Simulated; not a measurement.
# CH₄AlF₂N: single points with varied inputs

Aim: run CH₄AlF₂N under a spread of inputs, and see what each costs and gives.

Computed with an electronic-structure code, Gaussian basis. Level: the settings change from run to run.

**1. The geometry**

The structure was relaxed beforehand with PBE0-D4 in a triple-zeta def2 set.

9 atoms, charge 0, spin multiplicity 1.

Atoms are counted from 1 here; the program's logs count them from 0.

Bond lengths: C1–N2 1.450 Å, C1–H6 1.096 Å, C1–H7 1.096 Å, C1–H8 1.092 Å, N2–Al3 1.747 Å, N2–H9 1.008 Å, Al3–F4 1.641 Å, Al3–F5 1.641 Å. Angles: N2–C1–H6 112.1°, N2–C1–H7 112.1°, N2–C1–H8 110.0°, H6–C1–H7 107.9°, H6–C1–H8 107.3°, H7–C1–H8 107.3°, C1–N2–Al3 127.9°, C1–N2–H9 112.6°, Al3–N2–H9 119.5°, N2–Al3–F4 120.8°, N2–Al3–F5 120.4°, F4–Al3–F5 118.9°.

Geometry (Å):

```xyz
9

C     0.1295   -1.1429    0.5955
N    -0.3893    0.1902    0.3565
Al    0.0566    1.3037   -0.9136
F    -0.6488    2.7814   -1.0201
F     1.1919    0.8858   -2.0228
H    -0.6542   -1.9063    0.5373
H     0.6107   -1.2277    1.5761
H     0.8805   -1.3911   -0.1569
H    -1.0883    0.4605    1.0309
```

**2. r2SCAN/cc-pVTZ**

This run has D4 dispersion.

Input file in.yaml:

```yaml
crystal:
  periodic: [false, false, false]
  atoms:
    - {symbol: C, position_ang: [0.129500, -1.142898, 0.595498]}
    - {symbol: N, position_ang: [-0.389326, 0.190167, 0.356473]}
    - {symbol: Al, position_ang: [0.056558, 1.303741, -0.913634]}
    - {symbol: F, position_ang: [-0.648799, 2.781432, -1.020129]}
    - {symbol: F, position_ang: [1.191931, 0.885801, -2.022778]}
    - {symbol: H, position_ang: [-0.654226, -1.906270, 0.537349]}
    - {symbol: H, position_ang: [0.610671, -1.227740, 1.576121]}
    - {symbol: H, position_ang: [0.880541, -1.391054, -0.156930]}
    - {symbol: H, position_ang: [-1.088350, 0.460521, 1.030930]}
basis:
  gaussian: {orbitals: cc-pVTZ}
hamiltonian: {xc: {name: r2SCAN}, dispersion: d4}
output: {forces: true}
```

Launch:

```bash
$ dft run in.yaml --threads 2 --pin off --events-out ev --progress --plain --max-ram 32768MiB --backend cpu
```

Output (excerpt; [...] marks lines left out):

```text
Functional definition: r2SCAN
  name "r2SCAN"
  cite "Furness, Kaplan, Ning, Perdew & Sun, J. Phys. Chem. Lett. 11, 8208 (2020) doi:10.1021/acs.jpclett.0c02405"
  cite "Furness, Kaplan, Ning, Perdew & Sun, J. Phys. Chem. Lett. 11, 9248 (2020) doi:10.1021/acs.jpclett.0c03077"
  parent r2scan
[...]
1144 factors; their error is unknown
[...]
mean field -14626.87077315 eV, -537.5275864641 hartree, gradient 1.3e-5 eV, S^2 0.000000; 0 other end points of the search recorded, 0 dependent functions left out
[...]
reference -14626.87078865 eV, -537.5275870339 hartree; 24, 24 occupied and 186, 186 virtual orbitals, 1144 factors
Total energy: -14626.90759556 eV, -537.5289396627 hartree
Atom 0 at     0.129500    -1.142898     0.595498 Å, force     0.077718    -0.220934     0.049631 eV/Å
Atom 1 at    -0.389326     0.190167     0.356473 Å, force    -0.084810     0.105384     0.034469 eV/Å
Atom 2 at     0.056558     1.303741    -0.913634 Å, force    -0.059199    -0.127406     0.155290 eV/Å
Atom 3 at    -0.648799     2.781432    -1.020129 Å, force    -0.161350     0.345183    -0.029019 eV/Å
Atom 4 at     1.191931     0.885801    -2.022778 Å, force     0.265422    -0.102170    -0.256412 eV/Å
Atom 5 at    -0.654226    -1.906270     0.537349 Å, force     0.013136     0.000657     0.006856 eV/Å
Atom 6 at     0.610671    -1.227740     1.576121 Å, force    -0.006388    -0.009749    -0.009103 eV/Å
Atom 7 at     0.880541    -1.391054    -0.156930 Å, force    -0.014988     0.016780     0.007282 eV/Å
Atom 8 at    -1.088350     0.460521     1.030930 Å, force    -0.029542    -0.007745     0.041007 eV/Å
Dipole moment:    -0.138587    -0.328542     0.383296 e Å
```

Run time: 6.5 s. Hardware: 2 threads, shared host.

Largest force 0.383 eV/Å, dipole 2.51 D.

**3. BLYP/ANO-RCC-VTZP**

Set apart from the defaults: atoms shaken by 0.15 Å, density fitting with def2-universal-jkfit, a point charge of -1.00 e beside it, D3(BJ) dispersion.

Input file in.yaml:

```yaml
crystal:
  periodic: [false, false, false]
  atoms:
    - {symbol: C, position_ang: [-0.007770, -1.335651, 0.629356]}
    - {symbol: N, position_ang: [-0.382937, 0.471989, 0.259383]}
    - {symbol: Al, position_ang: [0.203947, 1.333954, -0.874704]}
    - {symbol: F, position_ang: [-0.866626, 2.931926, -0.886202]}
    - {symbol: F, position_ang: [1.505239, 0.716867, -1.944071]}
    - {symbol: H, position_ang: [-0.697771, -2.083864, 0.680108]}
    - {symbol: H, position_ang: [0.852905, -1.031667, 1.483830]}
    - {symbol: H, position_ang: [0.930950, -1.676285, -0.391729]}
    - {symbol: H, position_ang: [-1.113592, 0.664607, 0.880671]}
basis:
  gaussian: {orbitals: ANO-RCC-VTZP, fitting: {mean_field: def2-universal-jkfit}, point_charges: [{charge: -1.00, position_ang: [6.185, 0.977, -0.397]}]}
hamiltonian: {xc: {name: BLYP}, dispersion: d3bj}
output: {forces: true}
```

Same command.

Output (excerpt; [...] marks lines left out):

```text
Functional definition: BLYP
  name "BLYP"
  cite "Becke, Phys. Rev. A 38, 3098 (1988) doi:10.1103/PhysRevA.38.3098"
  cite "Lee, Yang & Parr, Phys. Rev. B 37, 785 (1988) doi:10.1103/PhysRevB.37.785"
[...]
506 factors; integrals over basis functions are off by at most 9.9e-1 eV
[...]
mean field -14644.25766583 eV, -538.1665429848 hartree, gradient 6.4e-5 eV, S^2 0.000000; 0 other end points of the search recorded, 0 dependent functions left out
[...]
reference -14644.25810033 eV, -538.1665589524 hartree; 24, 24 occupied and 186, 186 virtual orbitals, 506 factors
Total energy: -14644.58421131 eV, -538.1785433101 hartree
Relativity: scalar
Atom 0 at    -0.007770    -1.335651     0.629356 Å, force     8.601102     5.464525    -1.854057 eV/Å
Atom 1 at    -0.382937     0.471989     0.259383 Å, force    -2.516826    -9.246561     6.247204 eV/Å
Atom 2 at     0.203947     1.333954    -0.874704 Å, force     3.444228     6.342067    -7.794624 eV/Å
Atom 3 at    -0.866626     2.931926    -0.886202 Å, force     2.036315    -2.303951    -0.378915 eV/Å
Atom 4 at     1.505239     0.716867    -1.944071 Å, force    -2.036941     1.196918     1.274410 eV/Å
Atom 5 at    -0.697771    -2.083864     0.680108 Å, force    -2.429255    -1.345300     0.446891 eV/Å
Atom 6 at     0.852905    -1.031667     1.483830 Å, force    -2.877644    -1.546547    -1.751307 eV/Å
Atom 7 at     0.930950    -1.676285    -0.391729 Å, force    -2.994093     1.020591     2.683067 eV/Å
Atom 8 at    -1.113592     0.664607     0.880671 Å, force    -1.214893     0.423022     1.076272 eV/Å
Dipole moment:     0.155732    -0.652447     0.465948 e Å
```

Run time: 8 s. Hardware: 2 threads, shared host.

Largest force 11.439 eV/Å, dipole 3.92 D.

**4. revPBE0/ANO-RCC-VTZP**

This run has a grid of angular degree 11, D3(BJ) dispersion.

Input file in.yaml:

```yaml
crystal:
  periodic: [false, false, false]
  atoms:
    - {symbol: C, position_ang: [0.129500, -1.142898, 0.595498]}
    - {symbol: N, position_ang: [-0.389326, 0.190167, 0.356473]}
    - {symbol: Al, position_ang: [0.056558, 1.303741, -0.913634]}
    - {symbol: F, position_ang: [-0.648799, 2.781432, -1.020129]}
    - {symbol: F, position_ang: [1.191931, 0.885801, -2.022778]}
    - {symbol: H, position_ang: [-0.654226, -1.906270, 0.537349]}
    - {symbol: H, position_ang: [0.610671, -1.227740, 1.576121]}
    - {symbol: H, position_ang: [0.880541, -1.391054, -0.156930]}
    - {symbol: H, position_ang: [-1.088350, 0.460521, 1.030930]}
basis:
  gaussian: {orbitals: ANO-RCC-VTZP, final_grid: {core_spheres: 5, valence_spheres: 4, degree: 11}}
hamiltonian: {xc: {name: revPBE0}, dispersion: d3bj}
output: {forces: true}
```

Launched as before.

Output (excerpt; [...] marks lines left out):

```text
Functional definition: revPBE0
  name "revPBE0"
  cite "Zhang & Yang, Phys. Rev. Lett. 80, 890 (1998) doi:10.1103/PhysRevLett.80.890"
  cite "Adamo & Barone, J. Chem. Phys. 110, 6158 (1999) doi:10.1063/1.478522"
  cite "Perdew, Burke & Ernzerhof, Phys. Rev. Lett. 77, 3865 (1996) doi:10.1103/PhysRevLett.77.3865"
[...]
1513 factors; their error is unknown
[...]
mean field -14644.68106650 eV, -538.1821026725 hartree, gradient 7.7e-5 eV, S^2 0.000000; 0 other end points of the search recorded, 0 dependent functions left out
[...]
reference -14644.68114148 eV, -538.1821054280 hartree; 24, 24 occupied and 186, 186 virtual orbitals, 1513 factors
Total energy: -14644.99398252 eV, -538.1936021242 hartree
Relativity: scalar
Atom 0 at     0.129500    -1.142898     0.595498 Å, force    -0.008528    -0.019178     0.023039 eV/Å
Atom 1 at    -0.389326     0.190167     0.356473 Å, force    -0.109990    -0.113771     0.208225 eV/Å
Atom 2 at     0.056558     1.303741    -0.913634 Å, force    -0.024760    -0.095549     0.092563 eV/Å
Atom 3 at    -0.648799     2.781432    -1.020129 Å, force    -0.199686     0.293959     0.051170 eV/Å
Atom 4 at     1.191931     0.885801    -2.022778 Å, force     0.252463    -0.086104    -0.251172 eV/Å
Atom 5 at    -0.654226    -1.906270     0.537349 Å, force     0.005874     0.008236    -0.018540 eV/Å
Atom 6 at     0.610671    -1.227740     1.576121 Å, force     0.010753     0.011066    -0.014410 eV/Å
Atom 7 at     0.880541    -1.391054    -0.156930 Å, force     0.021480    -0.075346     0.023011 eV/Å
Atom 8 at    -1.088350     0.460521     1.030930 Å, force     0.052393     0.076687    -0.113884 eV/Å
Dipole moment:    -0.136920    -0.340008     0.388754 e Å
```

It took 11 s on 2 threads, shared host; peak memory 0.73 GiB.

Largest force 0.366 eV/Å, dipole 2.57 D.

**5. LC-wPBE/def2-TZVPP**

Options: coordinates scaled by 0.92.

Input file in.yaml:

```yaml
crystal:
  periodic: [false, false, false]
  atoms:
    - {symbol: C, position_ang: [0.119140, -1.051467, 0.547858]}
    - {symbol: N, position_ang: [-0.358180, 0.174954, 0.327956]}
    - {symbol: Al, position_ang: [0.052033, 1.199442, -0.840543]}
    - {symbol: F, position_ang: [-0.596895, 2.558917, -0.938518]}
    - {symbol: F, position_ang: [1.096577, 0.814937, -1.860956]}
    - {symbol: H, position_ang: [-0.601888, -1.753768, 0.494361]}
    - {symbol: H, position_ang: [0.561817, -1.129521, 1.450032]}
    - {symbol: H, position_ang: [0.810098, -1.279770, -0.144376]}
    - {symbol: H, position_ang: [-1.001282, 0.423679, 0.948456]}
basis:
  gaussian: {orbitals: def2-TZVPP}
hamiltonian: {xc: {name: LC-wPBE}}
output: {forces: true}
```

The command is unchanged.

Output (excerpt; [...] marks lines left out):

```text
Functional definition: LC-wPBE
  name "LC-wPBE"
  cite "Vydrov & Scuseria, J. Chem. Phys. 125, 234109 (2006) doi:10.1063/1.2409292"
  cite "Heyd & Scuseria, J. Chem. Phys. 120, 7274 (2004) doi:10.1063/1.1668634"
  cite "Ernzerhof & Perdew, J. Chem. Phys. 109, 3313 (1998) doi:10.1063/1.476928"
  cite "Perdew, Burke & Ernzerhof, Phys. Rev. Lett. 77, 3865 (1996) doi:10.1103/PhysRevLett.77.3865"
  parent pbe
[...]
1152 factors; their error is unknown
371 factors; integrals over basis functions are off by at most 1.7e-5 eV
[...]
mean field -14623.01423094 eV, -537.3858611519 hartree, gradient 3.0e-5 eV, S^2 0.000000; 0 other end points of the search recorded, 0 dependent functions left out
[...]
reference -14623.01423095 eV, -537.3858611522 hartree; 24, 24 occupied and 198, 198 virtual orbitals, 1152 factors
Total energy: -14623.01423095 eV, -537.3858611522 hartree
Atom 0 at     0.119140    -1.051467     0.547858 Å, force     0.389851    -1.340466     0.400979 eV/Å
Atom 1 at    -0.358180     0.174954     0.327956 Å, force    -0.244561     0.656283    -0.130943 eV/Å
Atom 2 at     0.052033     1.199442    -0.840543 Å, force    -0.234286    -0.267219     0.459733 eV/Å
Atom 3 at    -0.596895     2.558917    -0.938518 Å, force    -2.667216     5.579802    -0.397511 eV/Å
Atom 4 at     1.096577     0.814937    -1.860956 Å, force     4.273585    -1.590665    -4.163453 eV/Å
Atom 5 at    -0.601888    -1.753768     0.494361 Å, force    -2.545076    -2.795938    -0.163461 eV/Å
Atom 6 at     0.561817    -1.129521     1.450032 Å, force     1.714538    -0.510830     3.334718 eV/Å
Atom 7 at     0.810098    -1.279770    -0.144376 Å, force     2.668501    -1.120105    -2.517721 eV/Å
Atom 8 at    -1.001282     0.423679     0.948456 Å, force    -3.355336     1.389138     3.177659 eV/Å
Dipole moment:    -0.132346    -0.272328     0.338985 e Å
```

Run time: 6 s. Hardware: 2 threads, shared host.

Largest force 6.197 eV/Å, dipole 2.18 D.

(Part 1 of 2 ends here.)
